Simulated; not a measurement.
# GaHO (singlet): correlated methods under varied settings at a displaced geometry (v1)

Aim: run GaHO (singlet) at one geometry under a spread of methods and options, and see what each costs and gives.

Method: the settings change from run to run; program: unnamed code, Gaussian basis.

12 further runs of the same task are left out: 3 for a known fault of the program, 2 that didn't finish, 7 set aside as unsound or not needed.

## (1) What is computed

The geometry is a PBE0/def2-TZVP stationary point (not a proven minimum) with its atoms shifted at random (size 0.040 Å). No spin-orbit coupling is included. The filled d shell of Ga may be among the frozen orbitals whatever the setting's name suggests; the logs give the count.

3 atoms, charge 0, spin multiplicity 1.

Atoms are counted from 1 here; the program's logs count them from 0.

Bond lengths: O1–Ga2 1.650 Å, Ga2–H3 1.568 Å. Angles: O1–Ga2–H3 176.7°.

Coordinates:

```
O    -0.0154   -0.0090    1.6222
Ga   -0.0163   -0.0252   -0.0279
H     0.0317    0.0342   -1.5943
```

## (2) BCCD on RHF/6-31G*

Contents of in.yaml:

```yaml
crystal:
  periodic: [false, false, false]
  atoms:
    - {symbol: O, position_ang: [-0.015433, -0.009008, 1.622240]}
    - {symbol: Ga, position_ang: [-0.016266, -0.025151, -0.027913]}
    - {symbol: H, position_ang: [0.031698, 0.034159, -1.594327]}
basis:
  gaussian: {orbitals: "6-31G*"}
magnetization: {spin_polarized: false}
correlation: {method: bccd, electrons: valence}
output: {forces: true}
```

On the command line:

```
dft run in.yaml --threads 1 --pin off --events-out ev --progress --plain --max-ram 2393MiB
```

Log, cut to the lines that bear on the results:

```text
Functional definition: HF
  name "HF"
  cite "Fock, Z. Phys. 61, 126 (1930) doi:10.1007/BF01340294"
  parent pbe
[...]
472 factors; integrals over basis functions are off by at most 5.2e-4 eV
[...]
mean field -54377.71164520 eV, -1998.3440444244 hartree, gradient 6.8e-6 eV, S^2 0.000000; 0 other end points of the search recorded, 0 dependent functions left out
10 core orbitals not correlated: weight in the atoms' cores, before any rotation towards them, 1.000 or more for the frozen orbitals, at most 0.000 for the correlated occupied ones
reference -54377.71164520 eV, -1998.3440444244 hartree; 10, 10 occupied and 32, 32 virtual orbitals, 472 factors
second order -12.45198947 eV of doubles, -0.00000000 eV of singles
cycle   1  -10.77100799 eV  change     1.7e0 eV  update   2.0e-1
[...]
cycle  13  -11.72573984 eV  change   -2.2e-5 eV  update   3.0e-6
[...]
Total energy: -54389.43738504 eV, -1998.7749574154 hartree
Atom 0 at    -0.015433    -0.009008     1.622240 Å, force    -0.030144    -0.046950    -0.089407 eV/Å
Atom 1 at    -0.016266    -0.025151    -0.027913 Å, force     0.069336     0.104743    -0.155026 eV/Å
Atom 2 at     0.031698     0.034159    -1.594327 Å, force    -0.039192    -0.057793     0.244433 eV/Å
Dipole moment:    -0.003594    -0.013753    -0.915873 e Å
```

Wall time 2.1 s (1 thread of Arm Neoverse V2, shared host).

From the report: correlation -11.7257 eV; largest double amplitude 0.06.

## (3) CASSCF(2,6)/6-31G*

Contents of in.yaml:

```yaml
crystal:
  periodic: [false, false, false]
  atoms:
    - {symbol: O, position_ang: [-0.015433, -0.009008, 1.622240]}
    - {symbol: Ga, position_ang: [-0.016266, -0.025151, -0.027913]}
    - {symbol: H, position_ang: [0.031698, 0.034159, -1.594327]}
basis:
  gaussian: {orbitals: "6-31G*", point_charges: [{charge: -1.00, position_ang: [2.601, 0.914, 0.591]}]}
correlation: {active_space: {window: {electrons: 2, orbitals: 6}}}
```

Same command.

Log:

```text
Functional definition: HF
  name "HF"
  cite "Fock, Z. Phys. 61, 126 (1930) doi:10.1007/BF01340294"
  parent pbe
  exchange = exact_x
  correlation = 0
472 factors; integrals over basis functions are off by at most 5.2e-4 eV
mean field evaluation 1: about -54371.9107 eV, gradient 5.2e1 eV
mean field evaluation 2: about -54371.9280 eV, gradient 5.2e1 eV
mean field evaluation 4: about -54378.2471 eV, gradient 4.4e0 eV
mean field evaluation 8: about -54378.3272 eV, gradient 2.0e-3 eV
mean field -54378.32717112 eV, -1998.3666645845 hartree, gradient 3.7e-6 eV, S^2 0.000000; 0 other end points of the search recorded, 0 dependent functions left out
reference -54378.32717112 eV, -1998.3666645845 hartree; 20, 20 occupied and 32, 32 virtual orbitals, 472 factors
state -54379.28054149 eV, -1998.4017002994 hartree
Total energy: -54379.28054149 eV, -1998.4017002994 hartree
```

It took 4.6 s on 1 thread of Arm Neoverse V2, shared host.

From the report: 36 determinants; active occupations 1.92, 0.08, 0.00, 0.00, 0.00, 0.00.

## (4) MP2 on RHF/def2-SVPD

Contents of in.yaml:

```yaml
crystal:
  periodic: [false, false, false]
  atoms:
    - {symbol: O, position_ang: [-0.015433, -0.009008, 1.622240]}
    - {symbol: Ga, position_ang: [-0.016266, -0.025151, -0.027913]}
    - {symbol: H, position_ang: [0.031698, 0.034159, -1.594327]}
basis:
  gaussian: {orbitals: def2-SVPD}
magnetization: {spin_polarized: false}
correlation: {method: mp2, electrons: outside_noble_gas}
```

The command is unchanged.

Log:

```text
Functional definition: HF
  name "HF"
  cite "Fock, Z. Phys. 61, 126 (1930) doi:10.1007/BF01340294"
  parent pbe
  exchange = exact_x
  correlation = 0
663 factors; integrals over basis functions are off by at most 1.2e-3 eV
mean field evaluation 1: about -54370.6646 eV, gradient 5.3e1 eV
mean field evaluation 2: about -54370.6886 eV, gradient 5.3e1 eV
mean field evaluation 4: about -54377.2037 eV, gradient 4.4e0 eV
mean field evaluation 8: about -54377.2871 eV, gradient 1.7e-1 eV
mean field -54377.28714213 eV, -1998.3284442243 hartree, gradient 1.9e-6 eV, S^2 0.000000; 0 other end points of the search recorded, 0 dependent functions left out
15 core orbitals not correlated: weight in the atoms' cores, before any rotation towards them, 0.798 or more for the frozen orbitals, at most 0.197 for the correlated occupied ones
reference -54377.28714213 eV, -1998.3284442243 hartree; 5, 5 occupied and 49, 49 virtual orbitals, 663 factors
second order -7.79306779 eV of doubles, -0.00000000 eV of singles
Total energy: -54385.08020993 eV, -1998.6148341834 hartree
```

It took 0.6 s on 1 thread of Arm Neoverse V2, shared host.

## (5) CCSD(T) on RHF/STO-3G

in.yaml: that of step 4 with these lines changed.

```diff
@@ -7,4 +7,5 @@
 basis:
-  gaussian: {orbitals: def2-SVPD}
+  gaussian: {orbitals: STO-3G}
 magnetization: {spin_polarized: false}
-correlation: {method: mp2, electrons: outside_noble_gas}
+correlation: {method: ccsd_t, electrons: outside_noble_gas, diis_vectors: 2}
+scf: {omitted_lower_state_checks: [cluster_reference]}
```

Launched as before.

Log, cut to the lines that bear on the results:

```text
Functional definition: HF
  name "HF"
  cite "Fock, Z. Phys. 61, 126 (1930) doi:10.1007/BF01340294"
  parent pbe
[...]
260 factors; integrals over basis functions are off by at most 5.5e-5 eV
[...]
mean field -53749.71828881 eV, -1975.2657142461 hartree, gradient 2.3e-6 eV, S^2 0.000000; 0 other end points of the search recorded, 0 dependent functions left out; unrestricted orbitals would lower it
15 core orbitals not correlated, not the lowest: weight in the atoms' cores, before any rotation towards them, 0.553 or more for the frozen orbitals, at most 0.223 for the correlated occupied ones
reference -53749.71828881 eV, -1975.2657142461 hartree; 5, 5 occupied and 4, 4 virtual orbitals, 260 factors
second order -4.26463888 eV of doubles, -0.00000000 eV of singles
cycle   1  -2.95230942 eV  change     1.3e0 eV  update   2.8e-1
[...]
cycle  14  -3.89508324 eV  change   -3.0e-6 eV  update   4.5e-6
perturbative correction -0.53087661 eV, -0.0195093555 hartree
Total energy: -53754.14424865 eV, -1975.4283652703 hartree
Checks for a lower state left out: cluster_reference
```

It took 0.18 s on 1 thread of Arm Neoverse V2, shared host.

From the report: correlation -4.4260 eV; T1 0.045; largest double amplitude 0.16.

## (6) NEVPT4(SD)(4,2)/cc-pVDZ

Contents of in.yaml:

```yaml
crystal:
  periodic: [false, false, false]
  atoms:
    - {symbol: O, position_ang: [-0.015433, -0.009008, 1.622240]}
    - {symbol: Ga, position_ang: [-0.016266, -0.025151, -0.027913]}
    - {symbol: H, position_ang: [0.031698, 0.034159, -1.594327]}
basis:
  gaussian: {orbitals: cc-pVDZ}
correlation: {method: fic_nevpt4_sd, electrons: outside_noble_gas, active_space: {window: {electrons: 4, orbitals: 2}}}
```

Launched as before.

Log:

```text
Functional definition: HF
  name "HF"
  cite "Fock, Z. Phys. 61, 126 (1930) doi:10.1007/BF01340294"
  parent pbe
  exchange = exact_x
  correlation = 0
496 factors; integrals over basis functions are off by at most 1.0e-3 eV
mean field evaluation 1: about -54378.2956 eV, gradient 5.1e1 eV
mean field evaluation 2: about -54378.3065 eV, gradient 5.1e1 eV
mean field evaluation 4: about -54384.5803 eV, gradient 3.8e0 eV
mean field evaluation 8: about -54384.6464 eV, gradient 7.7e-5 eV
mean field -54384.64643353 eV, -1998.5988931949 hartree, gradient 2.3e-6 eV, S^2 0.000000; 0 other end points of the search recorded, 0 dependent functions left out
reference -54384.64643353 eV, -1998.5988931949 hartree; 20, 20 occupied and 26, 26 virtual orbitals, 496 factors
state -54384.64643353 eV, -1998.5988931949 hartree
state -54384.64643353 eV, -1998.5988931949 hartree; corrected -54392.21117457 eV, -1998.8768923006 hartree
WARN: 2 active orbitals are nearly empty or full. The corrections depend on them more than the energy does, and are more stable in an active space without them
Total energy: -54392.21117457 eV, -1998.8768923006 hartree
```

Run time: 0.96 s. Hardware: 1 thread of Arm Neoverse V2, shared host.

From the report: 1 determinant; active occupations 2.00, 2.00. The report marks this result as in doubt.

## (7) CCSDT(Q)/B on RHF/6-31G

Contents of in.yaml:

```yaml
crystal:
  periodic: [false, false, false]
  atoms:
    - {symbol: O, position_ang: [-0.015433, -0.009008, 1.622240]}
    - {symbol: Ga, position_ang: [-0.016266, -0.025151, -0.027913]}
    - {symbol: H, position_ang: [0.031698, 0.034159, -1.594327]}
basis:
  gaussian: {orbitals: 6-31G}
magnetization: {spin_polarized: false}
hamiltonian: {pseudopotentials: {relativity: none}}
correlation: {method: ccsdt_q_b, electrons: valence}
```

Same command.

Log, cut to the lines that bear on the results:

```text
Functional definition: HF
  name "HF"
  cite "Fock, Z. Phys. 61, 126 (1930) doi:10.1007/BF01340294"
  parent pbe
[...]
644 factors; integrals over basis functions are off by at most 2.0e-7 eV
[...]
mean field -54375.85167747 eV, -1998.2756918710 hartree, gradient 2.2e-6 eV, S^2 0.000000; 0 other end points of the search recorded, 0 dependent functions left out
10 core orbitals not correlated: weight in the atoms' cores, before any rotation towards them, 1.000 or more for the frozen orbitals, at most 0.000 for the correlated occupied ones
reference -54375.85167747 eV, -1998.2756918710 hartree; 10, 10 occupied and 20, 20 virtual orbitals, 644 factors
second order -10.22705047 eV of doubles, -0.00000000 eV of singles
cycle   1  -8.78155628 eV  change     1.4e0 eV  update   2.3e-1
[...]
cycle  18  -9.95749094 eV  change    1.1e-6 eV  update   9.0e-7
perturbative correction -0.00149376 eV, -0.0000548947 hartree
Total energy: -54385.81066217 eV, -1998.6416778082 hartree
```

Wall time 8 s (1 thread of Arm Neoverse V2, shared host).

From the report: correlation -9.9590 eV; T1 0.030; largest double amplitude 0.08.

## (8) All runs side by side

 † marks a result that the program doubts.

```tsv
level	correlated	functions	energy (eV)	time
BCCD on RHF/6-31G*	valence	52	-54389.4374	2.1 s
CASSCF(2,6)/6-31G* (beside a point charge)		52	-54379.2805	4.6 s
MP2 on RHF/def2-SVPD	outside noble gas	69	-54385.0802	0.6 s
CCSD(T) on RHF/STO-3G	outside noble gas	24	-53754.1442	0.18 s
NEVPT4(SD)(4,2)/cc-pVDZ †	outside noble gas	46	-54392.2112	0.96 s
CCSDT(Q)/B on RHF/6-31G	valence	40	-54385.8107	8 s
```

## (9) Summary of results

| quantity | value |
| --- | --- |
| runs | 6 |
| quickest | CCSD(T) on RHF/STO-3G, 0.18 s |
| slowest | CCSDT(Q)/B on RHF/6-31G, 8 s |

Total energies in different bases, with other cores or another treatment of relativity can't be set against each other. CCSDT(Q)/B on RHF/6-31G took 45 times as long as CCSD(T) on RHF/STO-3G; the jobs differ in more than the method.
